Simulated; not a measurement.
# Pd: mixing Pd and Rh on one sublattice, part 3 of 4

Do Pd and Rh mix on the Pd sites of Pd? Both end members and a few ordered cells of 6 atoms are relaxed.

DFT PBE, scalar-relativistic, plane waves, PAW.

## 10. 5 of 6 sites taken by Rh (atoms 1 2 3 5 6)

The input, input.yaml:

```yaml
crystal:
  lattice:
    - [-3.8486717153, -1.9243358576, -1.9243358576]
    - [-1.9243358576, -3.8486717153, 1.9243358576]
    - [-3.8486717153, 1.9243358576, 1.9243358576]
  atoms:
    - { symbol: Rh, position: [0.6666666667, 0.6666666667, 0.0] }
    - { symbol: Rh, position: [0.3333333333, 0.3333333333, 0.0] }
    - { symbol: Rh, position: [0.0, 0.0, 0.0] }
    - { symbol: Pd, position: [0.8333333333, 0.3333333333, 0.5] }
    - { symbol: Rh, position: [0.5, 1.0, 0.5] }
    - { symbol: Rh, position: [0.1666666667, 0.6666666667, 0.5] }
basis:
  ecutwfc: 420
kpoints:
  mp_grid: { grid: [10, 10, 8] }
hamiltonian:
  xc: pbe
scf:
  occupations: { method: gaussian, width: 0.1 }
output:
  forces: true
  stress: true
  eigenvalues: true
relax:
  adjacent_minimum: "off"
  f_tol: 0.015
  max_steps: 60
  cell: { stress_tol: 0.15 }
```

On the command line:

```bash
$ dft run input.yaml --threads 1 --pin off --max-ram 2560MiB --backend cpu --events-out ev --progress --plain --runs-dir out
```

Log:

```text
Warning: RAYON_NUM_THREADS=1 ignored (pool sized by the plan → 1); use --threads N
Engine: dft, aarch64-unknown-linux-gnu
Pseudopotentials: kind: paw
Pseudopotential: Rh, paw, valence charge 17, recommended cutoff 420 eV (normal), Rh.paw
Pseudopotential: Pd, paw, valence charge 18, recommended cutoff 420 eV (normal), Pd.paw
Functional definition: PBE
  parameter kappa = 0.804
  parameter beta = 0.06672455060314922
  exchange = pbe_x(kappa = kappa, mu = beta*pi^2/3)
  correlation = pbe_c(beta = beta)
Crystal: 6 atoms, lattice volume = 85.511 Å³
Basis set: ecut = 420 eV, 1671 PW (Γ), exchange–correlation on 64×64×64 points (8 copies of the dense FFT grid, shifted against one another)
Bands: 62, of which v1, the nominal top of the filled ones, is band 52 counted from 1 (51 counted from 0)
Symmetry: 4 space group operations
Space group: C2/m (ITA 12), of the structure as read, at distance tolerance 4.4e-5 Å
k-points: 227 of 800
Non-local potential: Rh, projectors of the file, l = 0: 3, l = 1: 2, l = 2: 2, l = 3: 1
Non-local potential: Pd, projectors of the file, l = 0: 2, l = 1: 2, l = 2: 2, l = 3: 1
PAW form: soft (Blöchl's): semilocal exchange-correlation on the pseudo side does not see the compensation charge
PAW one-centre angular grid: Rh, 590 points (default); XC on 64 Gauss nodes
PAW one-centre angular grid: Pd, 590 points (default); XC on 64 Gauss nodes
Initial density: superposition of atomic densities (neutral atoms: chi_scale 0, normalization atom), corrected by the library's trained network
Initial wavefunctions: pseudopotential atomic-orbital guess
Functional: x = pbe(κ = 0.804, μ = 0.2195149727645171), c = pbe(β = 0.06672455060314922)
SCF iter   1: F=—  HF=-38987.022205 eV  |F-HF|=—  |Δ(HF+E_count)|=         —  Δρ=7.63e-3  dr2=6.88e-2  ethr=1.77e-3  ⟨swp⟩=5.2  Hψ=49026  notcnv=0  defer=146
preconditioner: auto → Kerker (q_TF=auto, 2.814 Å⁻¹)  [metal: Δε(μ)=0.003 eV  Ē_g=6.600 eV  σ=0.100 eV  W_gap=0.02  n_scr=26 (ndim 8)  ℏωp=29.8 eV  f_vac=0.000  D(μ)=9.93/eV (n_scr^D=140)]
SCF iter   2: F=—  HF=-38987.017506 eV  |F-HF|=—  |Δ(HF+E_count)|=   4.70e-3  Δρ=3.32e-3  dr2=1.55e-2  ethr=6.68e-5  ⟨swp⟩=1.0  Hψ=16362  notcnv=0  defer=161
SCF iter   3: F=—  HF=-38987.016559 eV  |F-HF|=—  |Δ(HF+E_count)|=   9.47e-4  Δρ=6.92e-4  dr2=8.88e-4  ethr=1.50e-5  ⟨swp⟩=1.0  Hψ=13524  notcnv=0  defer=161
SCF iter   4: F=—  HF=-38987.016461 eV  |F-HF|=—  |Δ(HF+E_count)|=   9.79e-5  Δρ=1.74e-4  dr2=2.16e-5  ethr=8.62e-7  ⟨swp⟩=1.4  Hψ=13962  notcnv=0  defer=161
SCF iter   5: F=—  HF=-38987.016495 eV  |F-HF|=—  |Δ(HF+E_count)|=   3.44e-5  Δρ=5.03e-5  dr2=3.45e-6  ethr=2.09e-8  ⟨swp⟩=2.0  Hψ=24910  notcnv=0  defer=161
SCF iter   6: F=—  HF=-38987.016495 eV  |F-HF|=—  |Δ(HF+E_count)|=   4.13e-7  Δρ=1.39e-5  dr2=1.10e-7  ethr=3.35e-9  ⟨swp⟩=2.0  Hψ=16516  notcnv=0  defer=161
SCF iter   7: F=-38987.016495 eV  HF=-38987.016495 eV  |F-HF|=2.17e-9  |Δ(HF+E_count)|=  1.02e-10  Δρ=3.39e-6  dr2=7.21e-9  ethr=9.71e-11  ⟨swp⟩=8.1  Hψ=44483  notcnv=0
SCF 1 converged in 7 iterations: F = -38987.016495 eV  dr2 = 7.21e-9
relax step   1: F+E_penalty+E_count = -38987.01649463 eV  Δ(F+E_penalty+E_count) = +0.000e0 eV  max|allowed force component| = 1.728e-1 eV/Å  Δτ_max = 0.0000 Å  P = -0.207 GPa  Ω = 85.511 Å³  (7 SCF iters, dr2 threshold 1.00e-7 eV, accepted)
[... 13 lines left out ...]
relax step   2: F+E_penalty+E_count = -38987.02210238 eV  Δ(F+E_penalty+E_count) = -5.608e-3 eV  max|allowed force component| = 2.541e-2 eV/Å  Δτ_max = 0.0191 Å  P = +0.243 GPa  Ω = 85.365 Å³  energy of the carried Pulay correction = +9.123e-5 eV  (6 SCF iters, dr2 threshold 6.00e-7 eV, accepted)
[... 12 lines left out ...]
relax step   3: F+E_penalty+E_count = -38987.02215757 eV  Δ(F+E_penalty+E_count) = -5.519e-5 eV  max|allowed force component| = 2.814e-3 eV/Å  Δτ_max = 0.0045 Å  P = -0.273 GPa  Ω = 85.555 Å³  energy of the carried Pulay correction = -2.721e-5 eV  (6 SCF iters, dr2 threshold 4.54e-7 eV, accepted)
[... 12 lines left out ...]
relax step   4: F+E_penalty+E_count = -38987.02231186 eV  Δ(F+E_penalty+E_count) = -1.543e-4 eV  max|allowed force component| = 1.179e-3 eV/Å  Δτ_max = 0.0007 Å  P = +0.075 GPa  Ω = 85.430 Å³  energy of the carried Pulay correction = +5.068e-5 eV  (6 SCF iters, dr2 threshold 3.08e-7 eV, accepted)
[... 12 lines left out ...]
relax step   5: F+E_penalty+E_count = -38987.02231559 eV  Δ(F+E_penalty+E_count) = -3.732e-6 eV  max|allowed force component| = 1.717e-4 eV/Å  Δτ_max = 0.0001 Å  P = +0.000 GPa  Ω = 85.456 Å³  energy of the carried Pulay correction = +3.418e-5 eV  (6 SCF iters, dr2 threshold 7.55e-8 eV, accepted)
[... 16 lines left out ...]
relax step   6: F+E_penalty+E_count = -38987.02228254 eV  Δ(F+E_penalty+E_count) = +3.305e-5 eV  max|allowed force component| = 1.731e-4 eV/Å  Δτ_max = 0.0000 Å  P = +0.001 GPa  Ω = 85.456 Å³  stress off target by 2.33e-3 GPa  SCF on the basis re-selected at this cell (its energy is not comparable with the rows above)  (7 SCF iters)
basis re-selected at this cell: Δ(F+E_penalty+E_count) = +3.305e-5 eV, ΔP = +0.000 GPa vs the last step (what re-selecting the basis moved, of the pressure what is left beyond the Pulay correction that the steps carried, after the strain that the cell walked since its last selection, with what the two solves' SCF thresholds leave and, on support functions, any second-order correction that the steps lacked; it is no measure of the basis error at this ecutwfc). This SCF's stress stands 2.33e-3 GPa from its target on what of the cell is left free (relax.cell.stress_tol is 1.50e-1 GPa) and its largest allowed force component is 1.73e-4 eV/Å (relax.f_tol is 1.50e-2 eV/Å): within both
SCF converged after 7 iterations
Free energy (F): -38987.022283 eV
Harris-Foulkes:  -38987.022283 eV  (|F-HF|=0.00e0)
Internal energy: -38986.972190 eV  (E = F + TS)
E sigma→0 (E₀):  -38986.997236 eV
Entropy (-TS):   -0.050092 eV (-8.349 meV/atom)
Fermi energy:    21.343505 eV
--- Per-component energies (eV) ---
  E_band       = -621.853468
  E_kinetic    = 3376.555837
  E_local      = -9739.359177  (includes V_loc(G=0)·N_el)
  E_nonlocal   = 1990.203371
  E_hartree    = 3519.124048
  E_xc         = -1277.201815
  E_vxc        = -1603.159006  (∫ρ·V_xc dr)
  E_paw        = -21684.370555  (= ΣΔE_a)
  E_vpaw       = -1684.347066  (= ΣTr[D̂ρ^β])
  E_aug_tail   = 0.004474  (compensation charges beyond the density's cutoff)
  E_ewald      = -15171.928374
  E_smearing   = -0.050092  (= −TS)
  E_closure    = 0.000000  (closes the sum)
  Σ components = -38987.022283   (vs F -38987.022283, Δ=0.00e0)
--- Forces (eV/Å), atoms counted from 1 ---
  atom   1  Rh     0.00000000    -0.00001871     0.00001871
  atom   2  Rh     0.00000000     0.00000000     0.00000000
  atom   3  Rh    -0.00000000     0.00001871    -0.00001871
  atom   4  Pd     0.00000000     0.00000000     0.00000000
  atom   5  Rh     0.00000000    -0.00017306     0.00017306
  atom   6  Rh    -0.00000000     0.00017306    -0.00017306
  max |Σ_I F_I| component: 0.00e0 eV/Å
--- Stress (GPa, compression-positive) ---
        0.001459       0.001178       0.001178
        0.001178       0.000365      -0.001220
        0.001178      -0.001220       0.000365
  P = ⅓ Tr σ = 0.0007 GPa (0.007 kbar)
--- Band table (eV; the first three rows and the last of 227) ---
  k-point 0: bands = ["-63.4831", "-57.3625", "-57.2834", "-57.2791", "-57.2407", "-57.2329", "-29.2199", "-29.2071", "-29.1962", "-25.4955", "-25.4139", "-25.3488", "-25.3259", "-25.3015", "-25.2339", "-25.2201", "-25.1556", "-25.0999", "-25.0705", "-25.0414", "-25.0104", "-24.9319", "-24.9162", "-24.9122", "13.6299", "15.4871", "16.4659", "16.5498", "16.8210", "17.0264", "17.0592", "17.1300", "17.2837", "17.4353", "17.8190", "18.2327", "18.2498", "18.3258", "18.3509", "18.3919", "18.3958", "18.5448", "18.5969", "19.7422", "19.8245", "20.0233", "20.2347", "20.3357", "20.3756", "20.9182", "21.3724", "21.4004", "21.7532", "21.7891", "21.8440", "22.0910", "27.6810", "27.7004", "28.0612", "28.2450", "29.2931", "29.4740"]
[... 3 lines left out ...]
--- Relaxed structure (5 steps of the walk, 5 accepted, 1 SCFs on fresh bases) ---
  F+E_penalty+E_count = -38987.02228254 eV   max|allowed force component| = 1.731e-4 eV/Å   (the final SCF, on the basis selected at the relaxed cell)
  cell:  # Å, volume = 85.4564 Å³
    - [-3.8491745949544027, -1.9242040849365165, -1.92420408493651]
    - [-1.9245872974522047, -3.8482286336804536, 1.9240245486939471]
    - [-3.847699986711148, 1.9227294766599046, 1.922729476726535]
  atoms:
    - { symbol: Rh, position: [0.6638581135487109, 0.6722837729025782, -5.074066167232161e-17] }
    - { symbol: Rh, position: [0.33333333333333326, 0.3333333333333333, -1.4367372851327442e-17] }
    - { symbol: Rh, position: [0.0028085531179557425, -0.005617106235911478, 4.336808689942018e-19] }
    - { symbol: Pd, position: [0.8333333333333334, 0.33333333333333337, 0.5000000000000001] }
    - { symbol: Rh, position: [0.5003485410683972, 0.9993029178632058, 0.5] }
    - { symbol: Rh, position: [0.16631812559826953, 0.6673637488034608, 0.5] }
```

Wall time 6.5 min (1 thread of Arm Neoverse V1, shared host); peak memory 0.98 GiB.

Step by step:

```
step  energy from step 1 (eV/cell)  largest force component (eV/Å)  pressure (GPa)  volume (Å³)
   1                        0.0000                          0.1728           -0.21        85.51
   2                       -0.0056                          0.0254            0.24        85.36
   3                       -0.0057                          0.0028           -0.27        85.56
   4                       -0.0058                          0.0012            0.07        85.43
   5                       -0.0058                          0.0002            0.00        85.46
   6                       -0.0058                          0.0002            0.00        85.46
```

Step 1 is the start. Step 6 repeats the geometry before it on a plane-wave basis chosen anew for that cell, so its energy need not be comparable with the rows above.

Lengths and angles in the start's conventional setting:

|  | before | after | change |
| --- | --- | --- | --- |
| a (Å) | 4.714 | 4.714 | 0.0 % |
| b (Å) | 8.164 | 8.163 | 0.0 % |
| c (Å) | 4.714 | 4.712 | 0.0 % |
| β (°) | 109.47 | 109.49 | 0.0 % |
| volume (Å³/atom) | 14.25 | 14.24 | -0.1 % |
| shortest distance (Å) | 2.721 | 2.698 | -0.9 % |
| space group (0.01 Å) | C2/m | C2/m | same |

The run keeps the 4 symmetry operations of the start, so it could not have lowered the symmetry.

## 11. 1 of 6 sites taken by Rh (atoms 5)

The input, input.yaml:

```yaml
crystal:
  lattice:
    - [-3.9235341455, -1.9617670727, -1.9617670727]
    - [-1.9617670727, -3.9235341455, 1.9617670727]
    - [-3.9235341455, 1.9617670727, 1.9617670727]
  atoms:
    - { symbol: Pd, position: [0.6666666667, 0.6666666667, 0.0] }
    - { symbol: Pd, position: [0.3333333333, 0.3333333333, 0.0] }
    - { symbol: Pd, position: [0.0, 0.0, 0.0] }
    - { symbol: Pd, position: [0.8333333333, 0.3333333333, 0.5] }
    - { symbol: Rh, position: [0.5, 1.0, 0.5] }
    - { symbol: Pd, position: [0.1666666667, 0.6666666667, 0.5] }
basis:
  ecutwfc: 420
kpoints:
  mp_grid: { grid: [10, 10, 8] }
hamiltonian:
  xc: pbe
scf:
  occupations: { method: gaussian, width: 0.1 }
output:
  forces: true
  stress: true
  eigenvalues: true
relax:
  adjacent_minimum: "off"
  f_tol: 0.015
  max_steps: 60
  cell: { stress_tol: 0.15 }
```

On the command line:

```bash
$ dft run input.yaml --threads 1 --pin off --max-ram 2560MiB --backend cpu --events-out ev --progress --plain --runs-dir out
```

Log:

```text
Warning: RAYON_NUM_THREADS=1 ignored (pool sized by the plan → 1); use --threads N
[... 9 set-up lines as earlier in the session ...]
Crystal: 6 atoms, lattice volume = 90.599 Å³
Basis set: ecut = 420 eV, 1741 PW (Γ), exchange–correlation on 72×72×72 points (8 copies of the dense FFT grid, shifted against one another)
Bands: 65, of which v1, the nominal top of the filled ones, is band 54 counted from 1 (53 counted from 0)
[... 1 set-up line as earlier in the session ...]
Space group: C2/m (ITA 12), of the structure as read, at distance tolerance 4.5e-5 Å
k-points: 227 of 800
[... 8 set-up lines as earlier in the session ...]
SCF iter   1: F=—  HF=-41266.860544 eV  |F-HF|=—  |Δ(HF+E_count)|=         —  Δρ=6.40e-3  dr2=1.23e-2  ethr=1.77e-3  ⟨swp⟩=5.2  Hψ=52003  notcnv=0  defer=396
preconditioner: auto → Kerker (q_TF=auto, 2.805 Å⁻¹)  [metal: Δε(μ)=0.001 eV  Ē_g=8.363 eV  σ=0.100 eV  W_gap=0.00  n_scr=38 (ndim 8)  ℏωp=30.0 eV  f_vac=0.000  D(μ)=13.84/eV (n_scr^D=206)]
SCF iter   2: F=—  HF=-41266.859838 eV  |F-HF|=—  |Δ(HF+E_count)|=   7.06e-4  Δρ=3.06e-3  dr2=2.59e-3  ethr=1.15e-5  ⟨swp⟩=1.2  Hψ=17064  notcnv=0  defer=414
SCF iter   3: F=—  HF=-41266.860001 eV  |F-HF|=—  |Δ(HF+E_count)|=   1.63e-4  Δρ=4.40e-4  dr2=1.10e-4  ethr=2.42e-6  ⟨swp⟩=1.7  Hψ=21376  notcnv=0  defer=414
SCF iter   4: F=—  HF=-41266.860010 eV  |F-HF|=—  |Δ(HF+E_count)|=   9.40e-6  Δρ=1.01e-4  dr2=6.99e-6  ethr=1.03e-7  ⟨swp⟩=2.2  Hψ=21741  notcnv=0  defer=414
SCF iter   5: F=—  HF=-41266.860010 eV  |F-HF|=—  |Δ(HF+E_count)|=   5.56e-7  Δρ=2.80e-5  dr2=1.08e-6  ethr=6.53e-9  ⟨swp⟩=1.0  Hψ=13866  notcnv=0  defer=414
SCF iter   6: F=-41266.860010 eV  HF=-41266.860010 eV  |F-HF|=1.72e-8  |Δ(HF+E_count)|=   9.13e-8  Δρ=7.96e-6  dr2=5.15e-8  ethr=9.35e-11  ⟨swp⟩=7.7  Hψ=61007  notcnv=0
SCF 1 converged in 6 iterations: F = -41266.860010 eV  dr2 = 5.15e-8
relax step   1: F+E_penalty+E_count = -41266.86000983 eV  Δ(F+E_penalty+E_count) = +0.000e0 eV  max|allowed force component| = 1.633e-1 eV/Å  Δτ_max = 0.0000 Å  P = -0.114 GPa  Ω = 90.599 Å³  (6 SCF iters, dr2 threshold 1.00e-7 eV, accepted)
[... 13 lines left out ...]
relax step   2: F+E_penalty+E_count = -41266.86451376 eV  Δ(F+E_penalty+E_count) = -4.504e-3 eV  max|allowed force component| = 5.305e-2 eV/Å  Δτ_max = 0.0246 Å  P = +0.151 GPa  Ω = 90.486 Å³  energy of the carried Pulay correction = +4.854e-5 eV  (6 SCF iters, dr2 threshold 6.00e-7 eV, accepted)
[... 30 lines left out ...]
relax step   4: F+E_penalty+E_count = -41266.86497722 eV  Δ(F+E_penalty+E_count) = +8.358e-6 eV  max|allowed force component| = 4.432e-4 eV/Å  Δτ_max = 0.0000 Å  P = -0.070 GPa  Ω = 90.588 Å³  stress off target by 1.23e-1 GPa  SCF on the basis re-selected at this cell (its energy is not comparable with the rows above)  (7 SCF iters)
[... 1 line left out ...]
SCF converged after 7 iterations
Free energy (F): -41266.864977 eV
Harris-Foulkes:  -41266.864977 eV  (|F-HF|=0.00e0)
Internal energy: -41266.795710 eV  (E = F + TS)
E sigma→0 (E₀):  -41266.830344 eV
Entropy (-TS):   -0.069267 eV (-11.544 meV/atom)
Fermi energy:    19.355773 eV
--- Per-component energies (eV) ---
  E_band       = -853.434184
  E_kinetic    = 3137.761298
  E_local      = -10592.097969  (includes V_loc(G=0)·N_el)
  E_nonlocal   = 1440.891944
  E_hartree    = 4206.363294
  E_xc         = -1064.007900
  E_vxc        = -1334.971439  (∫ρ·V_xc dr)
  E_paw        = -22337.752672  (= ΣΔE_a)
  E_vpaw       = -1917.746431  (= ΣTr[D̂ρ^β])
  E_aug_tail   = 0.001833  (compensation charges beyond the density's cutoff)
  E_ewald      = -16057.955538
  E_smearing   = -0.069267  (= −TS)
  E_closure    = 0.000000  (closes the sum)
  Σ components = -41266.864977   (vs F -41266.864977, Δ=0.00e0)
--- Forces (eV/Å), atoms counted from 1 ---
  atom   1  Pd     0.00000000    -0.00008303     0.00008303
  atom   2  Pd    -0.00000000     0.00008303    -0.00008303
  atom   3  Pd     0.00000000     0.00000000     0.00000000
  atom   4  Pd     0.00000000    -0.00044318     0.00044318
  atom   5  Rh     0.00000000    -0.00000000     0.00000000
  atom   6  Pd    -0.00000000     0.00044318    -0.00044318
  max |Σ_I F_I| component: 8.67e-19 eV/Å
--- Stress (GPa, compression-positive) ---
       -0.118314       0.012486       0.012486
        0.012486      -0.046533      -0.005244
        0.012486      -0.005244      -0.046533
  P = ⅓ Tr σ = -0.0705 GPa (-0.705 kbar)
--- Band table (eV; the first three rows and the last of 227) ---
[... 4 lines left out ...]
--- Relaxed structure (3 steps of the walk, 3 accepted, 1 SCFs on fresh bases) ---
  F+E_penalty+E_count = -41266.86497722 eV   max|allowed force component| = 4.432e-4 eV/Å   (the final SCF, on the basis selected at the relaxed cell)
  cell:  # Å, volume = 90.5877 Å³
    - [-3.919503283619278, -1.966711965778975, -1.9667119657790932]
    - [-1.9597516417846117, -3.9292571197192547, 1.962545153890166]
    - [-3.9123925040002216, 1.9596011861265283, 1.9596011861930638]
  atoms:
    - { symbol: Pd, position: [0.6643610087997339, 0.6712779824005319, 2.970713952610282e-17] }
    - { symbol: Pd, position: [0.33563899120026597, 0.3287220175994679, -6.006480035569695e-17] }
    - { symbol: Pd, position: [5.219624351459926e-20, 6.140734531135766e-20, -8.289991616988679e-20] }
    - { symbol: Pd, position: [0.8326234176224379, 0.3347531647551242, 0.5000000000000001] }
    - { symbol: Rh, position: [0.49999999999999994, 1.0, 0.4999999999999997] }
    - { symbol: Pd, position: [0.16737658237756203, 0.6652468352448757, 0.5] }
```

It took 4.8 min on 1 thread of Arm Neoverse V1, shared host; peak memory 1 GiB.

Step by step:

| step | energy from step 1 (eV/cell) | largest force component (eV/Å) | pressure (GPa) | volume (Å³) |
| --- | --- | --- | --- | --- |
| 1 | 0.0000 | 0.1633 | -0.11 | 90.60 |
| 2 | -0.0045 | 0.0530 | 0.15 | 90.49 |
| 3 | -0.0050 | 0.0004 | -0.07 | 90.59 |
| 4 | -0.0050 | 0.0004 | -0.07 | 90.59 |

Step 1 is the start. Step 4 repeats the geometry before it on a plane-wave basis chosen anew for that cell, so its energy need not be comparable with the rows above.

Lengths and angles in the start's conventional setting:

|  | before | after | change |
| --- | --- | --- | --- |
| a (Å) | 4.805 | 4.806 | 0.0 % |
| b (Å) | 8.323 | 8.332 | +0.1 % |
| c (Å) | 4.805 | 4.794 | -0.2 % |
| β (°) | 109.47 | 109.33 | -0.1 % |
| volume (Å³/atom) | 15.10 | 15.10 | 0.0 % |
| shortest distance (Å) | 2.774 | 2.739 | -1.3 % |
| space group (0.01 Å) | C2/m | C2/m | same |

Forces and stress were held to the start's 4 operations: a distortion of lower symmetry was not tested.

(Part 3 of 4 ends here.)
